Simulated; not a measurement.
# C4H6MgO2: a spread of methods and bases, part 2 of 2

Gaussian basis; the settings change from run to run.

## Step 9: PBE0/cc-pVDZ

Options: unrestricted orbitals, atoms shaken by 0.03 Å, finite nuclei.

File in.yaml:

```yaml
crystal:
  periodic: [false, false, false]
  atoms:
    - {symbol: C, position_ang: [0.046319, -1.274508, 2.776956]}
    - {symbol: Mg, position_ang: [-0.004105, -0.437787, 0.913255]}
    - {symbol: O, position_ang: [-0.042349, -1.107066, -0.961779]}
    - {symbol: C, position_ang: [-0.070733, -0.421899, -1.963524]}
    - {symbol: C, position_ang: [-0.003488, 0.966936, -2.058258]}
    - {symbol: C, position_ang: [0.057569, 1.714438, -0.968115]}
    - {symbol: O, position_ang: [0.117074, 1.477252, 0.195807]}
    - {symbol: H, position_ang: [-0.556536, -2.198980, 2.774038]}
    - {symbol: H, position_ang: [-0.404973, -0.624243, 3.503707]}
    - {symbol: H, position_ang: [1.053937, -1.472304, 3.061324]}
    - {symbol: H, position_ang: [-0.160970, -1.027575, -2.900677]}
    - {symbol: H, position_ang: [-0.044503, 1.363768, -3.098204]}
    - {symbol: H, position_ang: [0.179209, 2.897588, -1.160908]}
basis:
  gaussian: {orbitals: cc-pVDZ, nuclear_model: gaussian}
magnetization: {spin_polarized: true, initial_magnetization: 0}
hamiltonian: {xc: {name: PBE0}}
output: {forces: true}
```

Started as:

```
dft run in.yaml --threads 4 --pin off --events-out ev --progress --plain --max-ram 11315MiB
```

Output, cut to the lines that bear on the results:

```text
Functional definition: PBE0
  name "PBE0"
  cite "Adamo & Barone, J. Chem. Phys. 110, 6158 (1999) doi:10.1063/1.478522"
  cite "Perdew, Burke & Ernzerhof, Phys. Rev. Lett. 77, 3865 (1996) doi:10.1103/PhysRevLett.77.3865"
  parent pbe
[...]
1203 factors; integrals over basis functions are off by at most 1.2e-3 eV
[...]
mean field -13773.42225797 eV, -506.1639320194 hartree, gradient 4.0e-5 eV, S^2 0.000000; 0 other end points of the search recorded, 0 dependent functions left out
[...]
reference -13773.42230015 eV, -506.1639335697 hartree; 29, 29 occupied and 103, 103 virtual orbitals, 1203 factors
Total energy: -13773.42230015 eV, -506.1639335697 hartree
Atom 0 at     0.046319    -1.274508     2.776956 Å, force    -1.121412    -0.295864    -0.923562 eV/Å
Atom 1 at    -0.004105    -0.437787     0.913255 Å, force     0.112878     0.568233    -0.576717 eV/Å
[...]
Atom 3 at    -0.070733    -0.421899    -1.963524 Å, force    -0.164211     0.720111    -3.564515 eV/Å
Atom 4 at    -0.003488     0.966936    -2.058258 Å, force    -0.543622    -2.486600    -4.087557 eV/Å
Atom 5 at     0.057569     1.714438    -0.968115 Å, force     0.942739     7.495436    -2.972729 eV/Å
Atom 6 at     0.117074     1.477252     0.195807 Å, force    -0.073810    -2.847493     6.307096 eV/Å
Atom 7 at    -0.556536    -2.198980     2.774038 Å, force     0.232907    -0.136503     0.087642 eV/Å
Atom 8 at    -0.404973    -0.624243     3.503707 Å, force    -0.318545     0.652877     0.753293 eV/Å
Atom 9 at     1.053937    -1.472304     3.061324 Å, force     1.194660    -0.440487     0.495398 eV/Å
Atom 10 at    -0.160970    -1.027575    -2.900677 Å, force     0.070322     0.485939    -0.120726 eV/Å
Atom 11 at    -0.044503     1.363768    -3.098204 Å, force     0.072411     0.101538     0.984117 eV/Å
Atom 12 at     0.179209     2.897588    -1.160908 Å, force    -0.442218    -1.825376    -0.202608 eV/Å
Dipole moment:    -0.059132     0.062891    -0.409814 e Å
```

Wall time 4.1 s (4 threads of Intel Xeon Platinum 8259CL at 2.50GHz, shared host); peak memory 0.43 GiB.

Largest force 8.118 eV/Å, dipole 2.01 D, ⟨S²⟩ 0.000.

## Step 10: SPW92/ANO-RCC-VTZP

Set apart from the defaults: charge -1, multiplicity 2, coordinates scaled by 1.25, the search for lower states set to full.

File in.yaml:

```yaml
crystal:
  periodic: [false, false, false]
  atoms:
    - {symbol: C, position_ang: [0.037273, -1.568954, 3.458986]}
    - {symbol: Mg, position_ang: [0.005236, -0.497688, 1.093804]}
    - {symbol: O, position_ang: [-0.128938, -1.399960, -1.178342]}
    - {symbol: C, position_ang: [-0.122523, -0.548826, -2.504565]}
    - {symbol: C, position_ang: [-0.023067, 1.186900, -2.627134]}
    - {symbol: C, position_ang: [0.085188, 2.240799, -1.243204]}
    - {symbol: O, position_ang: [0.109779, 1.806096, 0.271306]}
    - {symbol: H, position_ang: [-0.680126, -2.733764, 3.505416]}
    - {symbol: H, position_ang: [-0.487944, -0.734237, 4.408165]}
    - {symbol: H, position_ang: [1.309283, -1.874400, 3.864124]}
    - {symbol: H, position_ang: [-0.204228, -1.253752, -3.680638]}
    - {symbol: H, position_ang: [-0.030867, 1.744462, -3.858967]}
    - {symbol: H, position_ang: [0.156433, 3.590074, -1.490448]}
basis:
  gaussian: {orbitals: ANO-RCC-VTZP}
total_charge: -1
magnetization: {spin_polarized: true, initial_magnetization: 1}
hamiltonian: {xc: {name: SPW92}}
scf: {lower_state_search: full}
```

The command is unchanged.

Output, cut to the lines that bear on the results:

```text
Functional definition: SPW92
  name "SPW92"
  cite "Dirac, Proc. Camb. Phil. Soc. 26, 376 (1930) doi:10.1017/S0305004100016108"
  cite "Slater, Phys. Rev. 81, 385 (1951) doi:10.1103/PhysRev.81.385"
  cite "Perdew & Wang, Phys. Rev. B 45, 13244 (1992) doi:10.1103/PhysRevB.45.13244"
[...]
1972 factors; their error is unknown
[...]
mean field -13696.68401625 eV, -503.3438536512 hartree, gradient 1.5e-6 eV, S^2 0.768490; 13 other end points of the search recorded, 0 dependent functions left out
reference -13696.68412319 eV, -503.3438575813 hartree; 30, 29 occupied and 268, 269 virtual orbitals, 1972 factors
Total energy: -13696.68412319 eV, -503.3438575813 hartree
Relativity: scalar
```

It took 62 s on 4 threads of Intel Xeon Platinum 8259CL at 2.50GHz, shared host; peak memory 1.8 GiB.

⟨S²⟩ 0.768.

## Step 11: The runs in one table

```csv
level,charge,multiplicity,geometry,functions,energy (eV),time
HSE06/def2-TZVP,0,3,shaken,254,-13785.151,16 s
PBE/cc-pVTZ-DK,0,1,shaken,298,-13778.004,19 s
revPBE/cc-pVDZ,0,1,relaxed,132,-13795.560,1.1 s
r2SCAN/def2-SVP,0,1,relaxed,132,-13772.801,2.2 s
wB97/STO-3G,0,3,relaxed,45,-13606.397,2.6 s
HSE06/cc-pVTZ,0,1,relaxed,298,-13776.304,7 s
B3LYP5/STO-3G,0,1,relaxed,45,-13604.243,1.1 s
PBE0/cc-pVDZ,0,1,shaken,132,-13773.422,4.1 s
SPW92/ANO-RCC-VTZP,-1,2,scaled,298,-13696.684,62 s
```

## Step 12: Outcome

This closing draws on all 2 parts.

| quantity | value |
| --- | --- |
| runs | 9 |
| quickest | revPBE/cc-pVDZ, 1.1 s |
| slowest | SPW92/ANO-RCC-VTZP, 62 s |
| spread of total energies, same state and geometry | 191.3 eV |
| dipole, same state and geometry | 1.89 to 2.82 D |

**Reading.** Run time spans a factor of 59, from revPBE/cc-pVDZ to SPW92/ANO-RCC-VTZP. The jobs differ in tasks and options as well as level. The totals spread over 191 eV; they can't be compared across methods or bases. Some of these runs are scalar-relativistic and others not, which shifts the totals of all-electron atoms past neon by several eV an atom and more; core potentials, where a basis has them, take the core out of the total altogether. At the PBE0-D4/def2-TZVP geometry and in the same state, the sound runs without point charges leave forces up to 4.72 eV/Å (B3LYP5/STO-3G), against 45.0 eV/Å where the atoms were moved.
